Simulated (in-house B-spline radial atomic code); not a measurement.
# Mn¹⁹⁺: ionisation energy by several methods

Aim: the ionisation energy of Mn¹⁹⁺ by several methods, each as the difference of two self-consistent energies (Mn¹⁹⁺ and the next ion, [He] 2s2 2p1).

Program: in-house B-spline radial atomic code version 1. Level of theory: non-relativistic, several functionals, spin-polarised; spherical all-electron atom at the radial basis limit. These are calculated values, not measurements, unless marked.

## (1) The atom as given

```
element       : manganese (Z = 25)
charge        : +19
electrons     : 6
configuration : [He] 2s2 2p2
nucleus       : point
```

The outer shells:

[He] 2s2 2p2
```
[He] core
2s [↑↓]
2p [↑ ][↑ ][  ]
```

Where spins are not typed, each open shell is filled with up spins first.

## (2) revTPSS, a meta-GGA

Input settings:

```ini
Z = 25
electrons = 6.0
configuration = [He] 2s2 2p2
hamiltonian = nr
method = revtpss,revtpss
spin_polarised = True
```

The program writes no log. Results of the run, from its result record (rounded, main fields):

```text
{
  "status": "converged",
  "scf [iteration, energy, orbital gradient]": [
    [1, -859.136331651, 0.0686],
    [2, -859.137875943, 0.000824],
    [3, -859.137876069, 0.000416],
    [4, -859.1378761, 0.00021],
    [5, -859.13787611, 5.59e-06],
    [6, -859.13787611, 1.41e-07]
  ],
  "energy [hartree]": {"total": -859.13787611, "kinetic": 858.951295412, "nuclear": -1793.28801651, "coulomb": 101.49549498, "xc": -26.2966499924},
  "orbitals [hartree, bohr; first row names the columns]": [
    ["name", "occ", "eps", "<r>", "<r^2>", "<1/r>", "r_max", "density_at_nucleus", "spin_orbit_zeta"],
    ["1s up", 1.0, -271.93729, 0.061286, 0.0050295, 24.592, 0.040481, 4812.7, "-"],
    ["1s down", 1.0, -271.52904, 0.061177, 0.0050095, 24.621, 0.040466, 4820.9, "-"],
    ["2s up", 1.0, -57.183783, 0.26133, 0.079883, 5.6781, 0.22396, 510.05, "-"],
    ["2s down", 1.0, -56.402552, 0.26314, 0.080983, 5.622, 0.2252, 498.07, "-"],
    ["2p up", 2.0, -54.538569, 0.22481, 0.061068, 5.6087, 0.17742, "-", 0.30578]
  ],
  "sum_r [bohr^k]": {"-1": 71.73152, "1": 1.096548, "2": 0.2930415},
  "density_at_nucleus [bohr^-3]": 10641.72,
  "spin_density_at_nucleus [bohr^-3]": 3.73072,
  "mass_velocity [hartree]": -28.79106,
  "darwin [hartree]": 22.2537,
  "radius_at_0.001 [bohr]": 0.8225,
  "radius_enclosing [bohr]": {"0.5": 0.1693, "0.9": 0.3459, "0.99": 0.5163},
  "slater [hartree]": {
    "F0(2s up,2s up)": 3.4549,
    "F0(2s up,2s down)": 3.4429,
    "F0(2s up,2p up)": 3.6829,
    "G1(2s up,2p up)": 2.0823,
    "F0(2s down,2s down)": 3.4311,
    "F0(2s down,2p up)": 3.6682,
    "F0(2p up,2p up)": 4.046,
    "F2(2p up,2p up)": 1.9396
  },
  "ionisation_energy [hartree]": 56.3219421
}
```

It took 0.06 s on 1 thread, shared host.

The run also solves the next ion with the same method; the record keeps the difference, ionisation_energy. radius_at_0.001 is where the density falls to 0.001 electrons per bohr³. Meta-GGA runs start from a PBE run whose iterations are not counted.

Radial density 4πr²n(r) and radial functions P(r) = rR(r):

```csv
r (bohr),4πr²n,2s down,2p up
0.00309,1.094,0.2261,0.0048
0.00416,1.879,0.2962,0.0086
0.00562,3.188,0.3855,0.0155
0.00759,5.269,0.4946,0.0276
0.0102,8.351,0.6205,0.0482
0.0138,12.76,0.7619,0.0844
0.0187,18.34,0.9009,0.1460
0.0252,24.06,1.0044,0.2449
0.0340,28.22,1.0271,0.4007
0.0459,28.53,0.9025,0.6329
0.0619,24.02,0.5626,0.9515
0.0836,17.19,-0.0308,1.3448
0.113,13.37,-0.8197,1.7482
0.152,14.91,-1.5876,2.0270
0.206,16.84,-2.0451,2.0258
0.277,12.97,-1.9276,1.6627
0.375,5.519,-1.3028,1.0378
0.506,1.104,-0.5941,0.4543
0.682,0.08269,-0.1641,0.1241
0.921,0.001609,-0.0229,0.0176
```

On the record's full grid the radial density has clear maxima near r = 0.040, 0.21 bohr.

X-ray form factor of the spherical density:

| sinθ/λ (1/Å) | f (electrons) |
| --- | --- |
| 0 | 6.000 |
| 0.1 | 5.978 |
| 0.2 | 5.915 |
| 0.3 | 5.810 |
| 0.4 | 5.669 |
| 0.6 | 5.293 |
| 0.8 | 4.829 |
| 1 | 4.323 |
| 1.4 | 3.341 |
| 1.8 | 2.560 |
| 2.5 | 1.761 |
| 4 | 1.198 |
| 6 | 0.781 |

## (3) PW91, a GGA

Input settings:

```ini
Z = 25
electrons = 6.0
configuration = [He] 2s2 2p2
hamiltonian = nr
method = pw91,pw91
spin_polarised = True
```

Main fields:

```text
{
  "status": "converged",
  "iterations": 7,
  "energy [hartree]": {"total": -859.122405472, "kinetic": 858.922829292, "nuclear": -1793.28248823, "coulomb": 101.516164231, "xc": -26.2789107636},
  "orbitals [hartree, bohr; first row names the columns]": [
    ["name", "occ", "eps", "<r>"],
    ["1s up", 1.0, -271.46371, 0.061341],
    ["1s down", 1.0, -271.05589, 0.061251],
    ["2s up", 1.0, -57.079645, 0.26161],
    ["2s down", 1.0, -56.350638, 0.26312],
    ["2p up", 2.0, -54.567038, 0.22451]
  ],
  "sum_r [bohr^k]": {"-1": 71.7313, "1": 1.096349, "2": 0.293036},
  "ionisation_energy [hartree]": 56.3654368
}
```

Wall time 0.04 s (1 thread, shared host).

## (4) RPBE, a GGA

Input settings:

```ini
Z = 25
electrons = 6.0
configuration = [He] 2s2 2p2
hamiltonian = nr
method = rpbe,pbe
spin_polarised = True
```

Main fields:

```text
{
  "status": "converged",
  "iterations": 7,
  "energy [hartree]": {"total": -859.244161946, "kinetic": 859.066471882, "nuclear": -1793.42023675, "coulomb": 101.512364383, "xc": -26.4027614656},
  "orbitals [hartree, bohr; first row names the columns]": [
    ["name", "occ", "eps", "<r>"],
    ["1s up", 1.0, -271.43345, 0.061327],
    ["1s down", 1.0, -271.05469, 0.061227],
    ["2s up", 1.0, -57.082902, 0.26153],
    ["2s down", 1.0, -56.347196, 0.26314],
    ["2p up", 2.0, -54.543057, 0.22459]
  ],
  "sum_r [bohr^k]": {"-1": 71.73681, "1": 1.096405, "2": 0.2930499},
  "ionisation_energy [hartree]": 56.3363444
}
```

Run time: 0.03 s. Hardware: 1 thread, shared host.

## (5) Results

| method | rung | total energy (hartree) | ΔSCF (eV) | −ε highest (eV) | ΔSCF less tabulated (eV) |
| --- | --- | --- | --- | --- | --- |
| PW91 | GGA | -859.1224 | 1533.78 | 1484.84 (2p up) | -3.42 |
| RPBE | GGA | -859.2442 | 1532.99 | 1484.19 (2p up) | -4.21 |
| revTPSS | meta-GGA | -859.1379 | 1532.60 | 1484.07 (2p up) | -4.60 |

What this shows: Against the tabulated ionisation energy, 1537.2 ± 0.8 eV (semi-empirical; NIST Atomic Spectra Database), the best here is PW91 (-3.42 eV) and the worst revTPSS (-4.60 eV, or 0.30 %). All methods miss on the same side by much the same amount, which points to something that they share. These runs lack relativity altogether, which can outweigh the gaps between the methods, so the nearest may be so by luck. Open shells are averaged (over orientations, and over spins where the run is restricted), while tables refer to the lowest levels. For the semilocal functionals minus the highest level recovers only 97 % of their own ΔSCF value, a mark of self-interaction.

Members of this set that are not shown: 4 used exact exchange with fractional occupations of an open shell, which is unsound here.

What each method cost (CPU seconds, one thread, shared host; runs marked * also made radial tables):

| method | CPU time | miss (eV) |
| --- | --- | --- |
| RPBE* | 0.03 s | -4.21 |
| PW91* | 0.04 s | -3.42 |
| revTPSS* | 0.06 s | -4.60 |
